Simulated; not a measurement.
# TiRh: response to strain, displacements and fields, part 2 of 3

The task, for TiRh: relax the cell, relax to small forces and stress, compute the phonons at Γ and, if it has a gap, its response to an electric field and compute the elastic constants.

DFT LDA, scalar-relativistic, plane waves, PAW. The steps go on from the part before.

## (4) The relaxation

input.yaml

```yaml
crystal:
  lattice:
    - [2.8871121725, 0.0, 0.0]
    - [0.0, 2.8871121725, 0.0]
    - [0.0, 0.0, 3.3782759956]
  atoms:
    - { symbol: Ti, position: [0.5, 0.5, 0.5] }
    - { symbol: Rh, position: [0.0, 0.0, 0.0] }
basis:
  ecutwfc: 420
kpoints:
  mp_grid: { grid: [14, 14, 12] }
hamiltonian:
  xc: lda
scf:
  occupations: { method: gaussian, width: 0.1 }
output:
  forces: true
  stress: true
  eigenvalues: true
  write_density: true
  write_potential: true
  elf: true
  volumetric_format: npy
relax:
  adjacent_minimum: "off"
  f_tol: 0.005
  max_steps: 80
  cell: { stress_tol: 0.05 }
```

Command:

```
dft run input.yaml --threads 1 --pin off --max-ram 2560MiB --backend cpu --events-out ev --progress --plain --runs-dir out
```

Standard output, shortened:

```text
Warning: RAYON_NUM_THREADS=1 ignored (pool sized by the plan → 1); use --threads N
[...]
Pseudopotentials: kind: paw
Pseudopotential: Ti, paw, valence charge 12, recommended cutoff 420 eV (normal), Ti.paw
Pseudopotential: Rh, paw, valence charge 17, recommended cutoff 420 eV (normal), Rh.paw
Functional definition: SPW92
[...]
Crystal: 2 atoms, lattice volume = 28.159 Å³
Basis set: ecut = 420 eV, 559 PW (Γ)
[...]
--- Relaxed structure (4 steps of the walk, 4 accepted, 1 SCFs on fresh bases) ---
  F+E_penalty+E_count = -8730.47644237 eV   max|allowed force component| = 4.142e-30 eV/Å   (the final SCF, on the basis selected at the relaxed cell)
  cell:  # Å, volume = 28.1134 Å³
    - [2.9001087339321527, 1.7705507432420562e-34, 0.0]
    - [1.7705507432420562e-34, 2.9001087339321527, 0.0]
    - [0.0, 0.0, 3.3426011902683053]
  atoms:
    - { symbol: Ti, position: [0.5, 0.5, 0.5] }
    - { symbol: Rh, position: [2.544701852120121e-40, -4.136667330806469e-36, 0.0] }
```

Wall time 28 s (1 thread of AMD EPYC 7R13 (Zen 3), shared host); peak memory 0.54 GiB.

Relaxation path:

| step | energy from step 1 (eV/cell) | largest force component (eV/Å) | pressure (GPa) | volume (Å³) |
| --- | --- | --- | --- | --- |
| 1 | 0.0000 | 0.0000 | -0.37 | 28.16 |
| 2 | -0.0016 | 0.0000 | 0.11 | 28.10 |
| 3 | -0.0016 | 0.0000 | -0.07 | 28.12 |
| 4 | -0.0016 | 0.0000 | 0.00 | 28.11 |
| 5 | -0.0016 | 0.0000 | 0.00 | 28.11 |

Step 1 is the start. Step 5 repeats the geometry before it on a plane-wave basis chosen anew for that cell, so its energy need not be comparable with the rows above.

|  | before | after | change |
| --- | --- | --- | --- |
| a (Å) | 2.887 | 2.900 | +0.5 % |
| b (Å) | 2.887 | 2.900 | +0.5 % |
| c (Å) | 3.378 | 3.343 | -1.1 % |
| volume (Å³/atom) | 14.08 | 14.06 | -0.2 % |
| shortest distance (Å) | 2.650 | 2.645 | -0.2 % |
| space group (0.01 Å) | P4/mmm | P4/mmm | same |

The run keeps the 16 symmetry operations of the start, so it could not have lowered the symmetry.

Density in a lattice plane of the grid's cell (edges 2.90 and 3.34 Å, at 0.500 of the third edge), which holds Ti.

Ten even steps from ' ' (0.17 e/Å³) to '@' (9.87 e/Å³):
```
                                        
                                        
                                        
                                        
                                        
                ....::....              
            ..::--======--::..          
          ..::==**######**==::..        
          ..--++##@@@@@@##++--..        
          ..--**%%@@@@@@%%**--..        
          ..--++##@@@@@@##++--..        
          ..::==**######**==::..        
            ..::--======--::..          
                ....::....              
                                        
                                        
                                        
                                        
                                        
                                        
```
Columns run along the first of these edges and rows up along the second, over one cell in 20 and 20 even steps from the bottom left corner. Atoms in the plane (fractional): Ti at (0.50, 0.50).

ELF in the same plane.

Ten even steps from '0' (0.06) to '9' (0.64):
```
44455544333334455544
55555443221223445555
55554321100011234555
55543211011101123455
65432112233322112345
55321135777775311235
54211368999998631124
33112589865689852113
32112699621269962112
22113798410148973112
32112699621269962112
33112589865689852113
54211368999998631124
55321135777775311235
65432112233322112345
55543211011101123455
55554321100011234555
55555443221223445555
44455544333334455544
44445554444444555444
```
Columns run along the first of these edges and rows up along the second, over one cell in 20 and 20 even steps from the bottom left corner. Atoms in the plane (fractional): Ti at (0.50, 0.50).

Both are smooth fields of the valence electrons: close to the nuclei they are not physical.

## (5) Tight relaxation for the response runs, with the smearing for a metal

The response runs start from a cell at rest, found with their own mesh and filling of the bands.

input.yaml

```yaml
crystal:
  lattice:
    - [2.9001087339, 0.0, 0.0]
    - [0.0, 2.9001087339, 0.0]
    - [0.0, 0.0, 3.3426011903]
  atoms:
    - { symbol: Ti, position: [0.5, 0.5, 0.5] }
    - { symbol: Rh, position: [0.0, 0.0, 0.0] }
basis:
  ecutwfc: 420
kpoints:
  mp_grid: { grid: [14, 14, 12] }
hamiltonian:
  xc: lda
scf:
  occupations: { method: fermi_dirac, width: 0.15 }
output:
  forces: true
  stress: true
  eigenvalues: true
relax:
  adjacent_minimum: "off"
  f_tol: 0.001
  max_steps: 60
  cell: { stress_tol: 0.01 }
```

Command:

```
dft run input.yaml --threads 1 --pin off --max-ram 2560MiB --backend cpu --events-out ev --progress --plain --runs-dir out
```

Standard output, shortened:

```text
Warning: RAYON_NUM_THREADS=1 ignored (pool sized by the plan → 1); use --threads N
[...]
[... 4 set-up lines as earlier in the session ...]
[...]
Crystal: 2 atoms, lattice volume = 28.113 Å³
Basis set: ecut = 420 eV, 543 PW (Γ)
[...]
--- Relaxed structure (3 steps of the walk, 3 accepted, 1 SCFs on fresh bases) ---
  F+E_penalty+E_count = -8730.55556480 eV   max|allowed force component| = 1.578e-30 eV/Å   (the final SCF, on the basis selected at the relaxed cell)
  cell:  # Å, volume = 28.1694 Å³
    - [2.901892658581042, -2.2961155400660227e-35, 0.0]
    - [-2.2961155400660227e-35, 2.901892658581042, 0.0]
    - [0.0, 0.0, 3.3451473720196248]
  atoms:
    - { symbol: Ti, position: [0.5, 0.5, 0.5] }
    - { symbol: Rh, position: [9.079340078056252e-37, -2.431966092336496e-37, 0.0] }
```

Run time: 24 s. Hardware: 1 thread of AMD EPYC 7R13 (Zen 3), shared host; peak memory 0.54 GiB.

The steps of the relaxation:

```
step  energy from step 1 (eV/cell)  largest force component (eV/Å)  pressure (GPa)  volume (Å³)
   1                        0.0000                          0.0000            0.45        28.11
   2                        0.0000                          0.0000           -0.29        28.21
   3                       -0.0001                          0.0000            0.00        28.17
   4                       -0.0001                          0.0000            0.00        28.17
```

Step 1 is the start. Step 4 repeats the geometry before it on a plane-wave basis chosen anew for that cell, so its energy need not be comparable with the rows above.

|  | before | after | change |
| --- | --- | --- | --- |
| a (Å) | 2.900 | 2.902 | +0.1 % |
| b (Å) | 2.900 | 2.902 | +0.1 % |
| c (Å) | 3.343 | 3.345 | +0.1 % |
| volume (Å³/atom) | 14.06 | 14.08 | +0.2 % |
| shortest distance (Å) | 2.645 | 2.647 | +0.1 % |
| space group (0.01 Å) | P4/mmm | P4/mmm | same |

The run keeps the 16 symmetry operations of the start, so it could not have lowered the symmetry.

## (6) Phonons at the zone centre

input.yaml

```yaml
crystal:
  lattice:
    - [2.9018926586, 0.0, 0.0]
    - [0.0, 2.9018926586, 0.0]
    - [0.0, 0.0, 3.345147372]
  atoms:
    - { symbol: Ti, position: [0.5, 0.5, 0.5] }
    - { symbol: Rh, position: [0.0, 0.0, 0.0] }
basis:
  ecutwfc: 420
kpoints:
  mp_grid: { grid: [14, 14, 12] }
hamiltonian:
  xc: lda
scf:
  occupations: { method: fermi_dirac, width: 0.15 }
output:
  eigenvalues: true
phonons:
  method: dfpt
  eigenvectors: true
```

Command:

```
dft run input.yaml --threads 1 --pin off --max-ram 2560MiB --backend cpu --events-out ev --progress --plain --runs-dir out
```

Standard output:

```text
Warning: RAYON_NUM_THREADS=1 ignored (pool sized by the plan → 1); use --threads N
zone centre: on kpoints.mp_grid the ground state, and the responses unless they are solved on pairs of k-points, stand on 448 of the mesh's 2352 k-points, reduced under 8 symmetry operations, with k and −k counted as one. Each operation leaves every solved displacement unchanged or reverses it
[... 7 set-up lines as earlier in the session ...]
Crystal: 2 atoms, lattice volume = 28.169 Å³
Basis set: ecut = 420 eV, 543 PW (Γ), exchange–correlation on 40×40×48 points (8 copies of the dense FFT grid, shifted against one another)
Bands: 19, of which v1, the nominal top of the filled ones, is band 15 counted from 1 (14 counted from 0)
[... 1 set-up line as earlier in the session ...]
k-points: 448 of 2352 (irreducible under 8 space group operations)
[... 10 set-up lines as earlier in the session ...]
SCF iter   1: F=—  HF=-8730.561998 eV  |F-HF|=—  |Δ(HF+E_count)|=         —  Δρ=1.28e-2  dr2=5.01e-2  ethr=1.77e-3  ⟨swp⟩=4.3  Hψ=32788  notcnv=0
preconditioner: auto → none  [metal: Δε(μ)=0.014 eV  Ē_g=4.951 eV  σ=0.150 eV  W_gap=0.02  n_scr=6 (ndim 8)  ℏωp=25.2 eV  f_vac=0.000  D(μ)=2.15/eV (n_scr^D=26)  sad-step TF]
SCF iter   2: F=—  HF=-8730.558280 eV  |F-HF|=—  |Δ(HF+E_count)|=   3.72e-3  Δρ=7.61e-3  dr2=2.26e-2  ethr=1.73e-4  ⟨swp⟩=1.0  Hψ=12096  notcnv=0
SCF iter   3: F=—  HF=-8730.555663 eV  |F-HF|=—  |Δ(HF+E_count)|=   2.62e-3  Δρ=1.60e-3  dr2=1.12e-3  ethr=7.78e-5  ⟨swp⟩=1.0  Hψ=8530  notcnv=0
SCF iter   4: F=—  HF=-8730.555571 eV  |F-HF|=—  |Δ(HF+E_count)|=   9.20e-5  Δρ=4.12e-4  dr2=3.34e-5  ethr=3.87e-6  ⟨swp⟩=2.2  Hψ=10271  notcnv=0
SCF iter   5: F=—  HF=-8730.555563 eV  |F-HF|=—  |Δ(HF+E_count)|=   8.18e-6  Δρ=7.14e-5  dr2=6.20e-7  ethr=1.15e-7  ⟨swp⟩=2.1  Hψ=11798  notcnv=0
SCF iter   6: F=—  HF=-8730.555565 eV  |F-HF|=—  |Δ(HF+E_count)|=   2.71e-6  Δρ=9.60e-6  dr2=1.63e-8  ethr=2.14e-9  ⟨swp⟩=2.7  Hψ=15513  notcnv=0
SCF iter   7: F=—  HF=-8730.555565 eV  |F-HF|=—  |Δ(HF+E_count)|=   3.10e-9  Δρ=1.69e-6  dr2=2.85e-10  ethr=5.61e-11  ⟨swp⟩=2.1  Hψ=11769  notcnv=0
SCF iter   8: F=-8730.555565 eV  HF=-8730.555565 eV  |F-HF|=7.28e-12  |Δ(HF+E_count)|=  4.73e-11  Δρ=2.46e-7  dr2=7.39e-12  ethr=1.00e-12  ⟨swp⟩=3.7  Hψ=40297  notcnv=0
the search or the solves at the SCF's close seem to have found levels that the self-consistency loop had missed (the run counts 3). By its estimate they hold 4.92e-12 electrons. The energies and the density leave them out; if the run goes on with those levels, later outputs use occupations computed again with them
SCF 1 converged in 8 iterations: F = -8730.555565 eV  dr2 = 7.39e-12
DFPT response loops at Γ: preconditioner auto → Kerker (q_TF=auto, 2.742 Å⁻¹) (partly filled bands, converged f_vac=0.000); β = 1.00, the filter's whole step (`scf.mixing.beta` (0.50) is not read by the response loops under this deck's `scf.mixing.preconditioner`; to damp them name `kerker` or `kerker_dos`, under which they read `scf.mixing.beta`, and type it under 1.00, their step now; both keys bind the ground state too); Broyden in place of MSR1
SCF converged after 8 iterations
Free energy (F): -8730.555565 eV
Harris-Foulkes:  -8730.555565 eV  (|F-HF|=7.28e-12)
Internal energy: -8730.398782 eV  (E = F + TS)
E sigma→0 (E₀):  -8730.477174 eV
Entropy (-TS):   -0.156783 eV (-78.392 meV/atom)
Fermi energy:    19.406214 eV
--- Per-component energies (eV) ---
  E_band       = -229.143441
  E_kinetic    = 849.796988
  E_local      = -2379.502765  (includes V_loc(G=0)·N_el)
  E_nonlocal   = 371.470259
  E_hartree    = 888.671299
  E_xc         = -319.384453
  E_vxc        = -402.562275  (∫ρ·V_xc dr)
  E_paw        = -4462.780462  (= ΣΔE_a)
  E_vpaw       = -445.688983  (= ΣTr[D̂ρ^β])
  E_aug_tail   = 0.000829  (compensation charges beyond the density's cutoff)
  E_ewald      = -3679.618908
  E_core_change = 0.948433  (= ΣΔE_core)
  E_smearing   = -0.156783  (= −TS)
  E_closure    = 0.000000  (closes the sum)
  Σ components = -8730.555565   (vs F -8730.555565, Δ=0.00e0)
--- Band table (eV; the first three rows and the last of 448) ---
  k-point 0: bands = ["-59.3339", "-37.2371", "-27.3024", "-27.2197", "-27.2197", "-13.7580", "-13.6054", "-13.6054", "11.8165", "13.8519", "14.0280", "16.8755", "16.8755", "17.7789", "19.6813", "20.8420", "22.2476", "22.3919", "22.3919"]
  k-point 1: bands = ["-59.3337", "-37.2370", "-27.3038", "-27.2193", "-27.2193", "-13.7669", "-13.6059", "-13.6059", "11.9350", "13.9260", "14.0748", "16.8900", "16.8900", "17.8023", "19.5838", "20.8107", "22.2080", "22.2289", "22.2289"]
  k-point 2: bands = ["-59.3333", "-37.2368", "-27.3077", "-27.2184", "-27.2184", "-13.7912", "-13.6071", "-13.6071", "12.2785", "14.1379", "14.2101", "16.9330", "16.9330", "17.8683", "19.3127", "20.6980", "21.8179", "21.8179", "22.0978"]
  k-point 447: bands = ["-59.3030", "-37.1410", "-27.3812", "-27.3812", "-27.2989", "-13.9531", "-13.9531", "-13.8013", "14.9079", "15.4579", "15.4579", "17.2093", "17.8592", "17.8592", "18.3582", "19.2167", "21.8179", "22.6486", "28.5280"]
--- Phonons (Γ-DFPT): 4 representative perturbations + reference, on 448 of 2352 k-points (Σ response iterations 12) ---
  k mesh reduced under 8 symmetry operations, with k and −k counted as one. Each operation leaves every solved displacement unchanged or reverses it
  ASR residual: 2.529e-3 → 0.000e0 eV/Å²; symmetrization residual: 3.251e-6 eV/Å²
  ASR residual per site (eV/Å²): 2.53e-3 7.82e-4
  Γ frequencies (cm⁻¹): 0.00 0.00 0.00 187.86 187.86 202.97
  non-analytic LO–TO correction: not included (Born effective charges unavailable; polar crystals: no LO–TO splitting at Γ)
```

Wall time 81 s (1 thread of AMD EPYC 7R13 (Zen 3), shared host); peak memory 1.1 GiB.

Optical levels at the zone centre, without the three acoustic modes (i: imaginary):

```csv
cm⁻¹,modes
188,2
203,1
```

Displacements in the lowest optical mode (188 cm⁻¹), eigenvector over the root of the mass, scaled so that the longest move is 1. It is one member of a degenerate level, so its direction within the level is arbitrary.

```csv
atom,x,y,z
Ti1,0.00,-1.00,0.00
Rh2,0.00,0.47,0.00
```

Displacements in the highest mode (203 cm⁻¹), eigenvector over the root of the mass, scaled so that the longest move is 1.

```csv
atom,x,y,z
Ti1,0.00,0.00,1.00
Rh2,0.00,0.00,-0.47
```

(Part 2 of 3 ends here.)
